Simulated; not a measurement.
# LiPt: response to strain

Aim: deform LiPt (equal xx and yy strain of -1 %) and compute stress, forces and field gradients with LAPW, PAW and all-electron datasets made for the crystal.

Method: DFT PBEsol, scalar-relativistic.

## (1) The system as given

The structure is hexagonal, space group P-6m2 (No. 187). Conventional cell: a = 2.728 Å, b = 2.728 Å, c = 4.226 Å, α = 90.00°, β = 90.00°, γ = 120.00°. Around Li (site symmetry -6m2) lie 6 Pt at 2.64 Å and 6 Li at 2.73 Å. Around Pt (site symmetry -6m2) lie 6 Li at 2.64 Å and 6 Pt at 2.73 Å.

As a file:

```xyz
2
Lattice="2.7280 0.0000 0.0000 -1.3640 2.3625 0.0000 0.0000 0.0000 4.2260" Properties=species:S:1:pos:R:3 pbc="T T T"
Li    0.0000    0.0000    2.1130
Pt    1.3640    0.7875    0.0000
```

Atoms are numbered in the order of the input: Li1, Pt2.

## (2) The deformed structure

Space group P-6m2 before, P-6m2 after.

## (3) Full-potential LAPW

Input file input.yaml:

```yaml
crystal:
  lattice:
    - [2.7007211568, 0.0, 0.0]
    - [-1.3503605784, 2.3388931304, 0.0]
    - [0.0, 0.0, 4.226]
  atoms:
    - { symbol: Li, position: [0.0, 0.0, 0.5] }
    - { symbol: Pt, position: [0.6666666667, 0.3333333333, 0.0] }
kpoints:
  mp_grid: { grid: [17, 17, 10] }
  band_path:
    path:
      - [0.0, 0.0, 0.0]
      - [0.5, 0.0, 0.0]
      - [0.3333333333, 0.3333333333, 0.0]
      - [0.0, 0.0, 0.0]
      - [0.0, 0.0, 0.5]
      - [0.5, 0.0, 0.5]
      - [0.3333333333, 0.3333333333, 0.5]
      - [0.0, 0.0, 0.5]
      - [0.5, 0.0, 0.5]
    npoints: 5
scf:
  occupations: { method: fermi_dirac, width: 0.03 }
hamiltonian:
  xc: pbesol
  pseudopotentials: { kind: all_electron, lapw: { basis_error: 0.0005 } }
output:
  forces: true
  stress: true
  eigenvalues: true
```

Command:

```bash
$ dft run input.yaml --threads 1 --pin off --max-ram 3072MiB --backend cpu --events-out ev --progress --plain --runs-dir out
```

What it wrote, shortened:

```text
LAPW: plane waves up to 9.006 Å⁻¹, error target 5.0e-4 eV per atom; small_component_spin mean_spin; Li in spheres of 1.276 Å, 3 of its electrons in bands, Dirac shells []; Pt in spheres of 1.350 Å, 42 of its electrons in bands, Dirac shells []
[...]
Pseudopotentials: kind: all_electron
Pseudopotential: Li, LAPW, valence charge 3, Koelling and Harmon's equation, gaussian nucleus
Pseudopotential: Pt, LAPW, valence charge 42, Koelling and Harmon's equation, gaussian nucleus
Functional definition: PBEsol
[...]
Crystal: 2 atoms, lattice volume = 26.694 Å³
Basis set: ecut = 309.0088032012152 eV, 313 PW (Γ), exchange–correlation at level 2
Bands: 27, of which v1, the nominal top of the filled ones, is band 23 counted from 1 (22 counted from 0)
Symmetry: 12 space group operations
Space group: P-6m2 (ITA 187), of the structure as read, at distance tolerance 3.0e-5 Å
k-points: 198 of 2890 (time reversal used)
[...]
SCF iter   1: F=—  HF=-501023.252676 eV  |F-HF|=—  |Δ(HF+E_count)|=         —  Δρ=5.43e-2  dr2=1.65e0  ethr=3.67e-3  ⟨swp⟩=2.0  Hψ=34339  notcnv=0
[...]
the basis was enlarged: its passes take 1.2 MiB over the memory plan, 1 of 1 planned eigensolver slots
[...]
SCF iter   7: F=-501022.297745 eV  HF=-501022.297745 eV  |F-HF|=8.91e-9  |Δ(HF+E_count)|=   4.15e-7  Δρ=1.42e-5  dr2=3.37e-8  ethr=5.30e-9  ⟨swp⟩=3.0  Hψ=15937  notcnv=0
[...]
NSCF: frozen V_eff on 41 k-points
SCF converged after 7 iterations
Free energy (F): -501022.297745 eV
[...]
E sigma→0 (E₀):  -501022.296951 eV
Entropy (-TS):   -0.001588 eV (-0.794 meV/atom)
Fermi energy:    17.549479 eV
[...]
--- Forces (eV/Å), atoms counted from 1 ---
  atom   1  Li     0.00000000     0.00000000     0.00000000
  atom   2  Pt     0.00000000     0.00000000     0.00000000
[...]
--- Stress (GPa, compression-positive) ---
        2.394481       0.000000       0.000000
        0.000000       2.394481       0.000000
        0.000000       0.000000       0.133727
  P = ⅓ Tr σ = 1.6409 GPa (16.409 kbar)
--- Band table (eV; the first three rows and the last of 198) ---
[...]
```

It took 56 s on 1 thread of Intel Xeon Platinum 8488C (Sapphire Rapids), shared host; peak memory 0.7 GiB.

In short: pressure 1.64 GPa; no gap.

## (4) PAW on the default files

Input file input.yaml:

```yaml
crystal:
  lattice:
    - [2.7007211568, 0.0, 0.0]
    - [-1.3503605784, 2.3388931304, 0.0]
    - [0.0, 0.0, 4.226]
  atoms:
    - { symbol: Li, position: [0.0, 0.0, 0.5] }
    - { symbol: Pt, position: [0.6666666667, 0.3333333333, 0.0] }
kpoints:
  mp_grid: { grid: [17, 17, 10] }
scf:
  occupations: { method: fermi_dirac, width: 0.03 }
hamiltonian:
  xc: pbesol
  pseudopotentials: { kind: paw }
output:
  forces: true
  stress: true
  eigenvalues: true
  efg: { contact_densities: true }
```

Command:

```bash
$ dft run input.yaml --threads 1 --pin off --max-ram 3072MiB --backend cpu --events-out ev --progress --plain --runs-dir out
```

What it wrote, shortened:

```text
Pt: output.efg is read without spin–orbit coupling, which moves field gradients at and beside such atoms by some per cent and up to a factor of two; PAW files take it under magnetization.noncollinear and magnetization.spin_orbit
[...]
Pseudopotentials: kind: paw
Pseudopotential: Li, paw, valence charge 3, recommended cutoff 420 eV (normal)
Pseudopotential: Pt, paw, valence charge 18, recommended cutoff 420 eV (normal)
Functional definition: PBEsol
[...]
Crystal: 2 atoms, lattice volume = 26.694 Å³
Basis set: ecut = 420 eV, 537 PW (Γ), exchange–correlation on 40×40×60 points (8 copies of the dense FFT grid, shifted against one another)
Bands: 15, of which v1, the nominal top of the filled ones, is band 11 counted from 1 (10 counted from 0)
Symmetry: 12 space group operations
Space group: P-6m2 (ITA 187), of the structure as read, at distance tolerance 3.0e-5 Å
[...]
--- Forces (eV/Å), atoms counted from 1 ---
  atom   1  Li    -0.00000000     0.00000000     0.00000000
  atom   2  Pt     0.00000000    -0.00000000     0.00000000
[...]
--- Stress (GPa, compression-positive) ---
        2.436378      -0.000000       0.000000
        0.000000       2.436378       0.000000
        0.000000       0.000000       0.142550
  P = ⅓ Tr σ = 1.6718 GPa (16.718 kbar)
--- PAW observables at the nuclei: V_zz in 10²¹ V/m², potentials from the cell's mean, atoms counted from 1 ---
  atom   1  Li V_zz =    -0.248094   η = 0.0000   by run symmetry: allowed
            electrostatic potential = -178.474008 V   contact ρ = 93.308230 e/Å³
  atom   2  Pt V_zz =   +22.264450   η = 0.0000   by run symmetry: allowed
            electrostatic potential = -16117.912187 V   contact ρ = 12069459.273672 e/Å³
--- Band table (eV; the first three rows and the last of 198) ---
  k-point 0: bands = ["-84.0300", "-38.0601", "-38.0601", "-38.0460", "-30.6210", "5.8389", "9.5055", "10.9352", "10.9352", "13.4990", "13.4990", "14.4668", "21.5344", "30.2265", "31.4925"]
[...]
```

Wall time 5.3 s (1 thread of Intel Xeon Platinum 8488C (Sapphire Rapids), shared host); peak memory 0.48 GiB.

This run gives: pressure 1.67 GPa; no gap; Vzz Li1 -0.25 (η = 0.00), Pt2 22.26 (η = 0.00) (10²¹ V/m²).

## (5) All-electron PAW on datasets made for the crystal

input.yaml: that of step 4 with these lines changed.

```diff
@@ -14,3 +14,3 @@
   xc: pbesol
-  pseudopotentials: { kind: paw }
+  pseudopotentials: { kind: all_electron, datasets: crystal }
 output:
```

Command:

```bash
$ dft run input.yaml --threads 1 --pin off --max-ram 3072MiB --backend cpu --events-out ev --progress --plain --runs-dir out
```

What it wrote, shortened:

```text
[...]
Pt: output.efg is read without spin–orbit coupling, which moves field gradients at and beside such atoms by some per cent and up to a factor of two; PAW files take it under magnetization.noncollinear and magnetization.spin_orbit
[...]
Pseudopotentials: kind: all_electron
Pseudopotential: Li, paw, valence charge 3, recommended cutoff 260 eV (normal), Koelling and Harmon's equation, gaussian nucleus
Pseudopotential: Pt, paw, valence charge 18, recommended cutoff 260 eV (normal), Koelling and Harmon's equation, gaussian nucleus
Functional definition: PBEsol
[...]
Crystal: 2 atoms, lattice volume = 26.694 Å³
Basis set: ecut = 260 eV, 263 PW (Γ), exchange–correlation on 30×30×48 points (8 copies of the dense FFT grid, shifted against one another)
Bands: 15, of which v1, the nominal top of the filled ones, is band 11 counted from 1 (10 counted from 0)
Symmetry: 12 space group operations
[...]
--- Forces (eV/Å), atoms counted from 1 ---
  atom   1  Li    -0.00000000    -0.00000000     0.00000000
  atom   2  Pt     0.00000000    -0.00000000     0.00000000
[...]
--- Stress (GPa, compression-positive) ---
        2.399386       0.000000       0.000000
       -0.000000       2.399386       0.000000
        0.000000       0.000000       0.134720
  P = ⅓ Tr σ = 1.6445 GPa (16.445 kbar)
--- PAW observables at the nuclei: V_zz in 10²¹ V/m², potentials from the cell's mean, atoms counted from 1 ---
  atom   1  Li V_zz =    -0.226253   η = 0.0000   by run symmetry: allowed
            electrostatic potential = -178.249551 V   contact ρ = 93.315424 e/Å³
  atom   2  Pt V_zz =   +23.001842   η = 0.0000   by run symmetry: allowed
            electrostatic potential = -16115.037693 V   contact ρ = 12062325.627822 e/Å³
--- Band table (eV; the first three rows and the last of 198) ---
  k-point 0: bands = ["-81.0057", "-35.0310", "-35.0309", "-35.0309", "-27.6206", "8.8539", "12.5205", "13.9565", "13.9565", "16.5141", "16.5141", "17.4820", "24.5488"]
[...]
```

It took 25 s on 1 thread of Intel Xeon Platinum 8488C (Sapphire Rapids), shared host; peak memory 0.82 GiB.

Read from it: pressure 1.64 GPa; no gap; Vzz Li1 -0.23 (η = 0.00), Pt2 23.00 (η = 0.00) (10²¹ V/m²).

## (6) Stress and forces compared

Stress (GPa, compression positive):

```
          method    xx    yy    zz    yz    xz    xy
            LAPW  2.39  2.39  0.13  0.00  0.00  0.00
             PAW  2.44  2.44  0.14  0.00  0.00  0.00
crystal datasets  2.40  2.40  0.13  0.00  0.00  0.00
```

| method | pressure (GPa) | Vzz Li1 (10²¹ V/m²) | Vzz Pt2 (10²¹ V/m²) | SCF cycles, all passes |
| --- | --- | --- | --- | --- |
| LAPW | 1.64 | – | – | 7 |
| PAW | 1.67 | -0.25 | 22.26 | 6 |
| crystal datasets | 1.64 | -0.23 | 23.00 | 10 |

## (7) Results

| quantity | value |
| --- | --- |
| pressure | LAPW 1.64, PAW 1.67, crystal datasets 1.64 GPa |
| largest shear or deviatoric stress (LAPW) | 1.51 GPa |

**Reading.** The largest part of the stress beyond the pressure is 1.51 GPa in size, in the zz component; the atoms are carried along and not relaxed. No run of the undeformed cell stands beside it, so the pressure holds what the given cell had before the change. PAW: stress within 0.04 GPa of LAPW. Crystal datasets: stress within 0.01 GPa of LAPW. Spin-orbit coupling is left out, though the cell holds Pt; in elements this heavy it can shift bands and gaps by tenths of an eV.
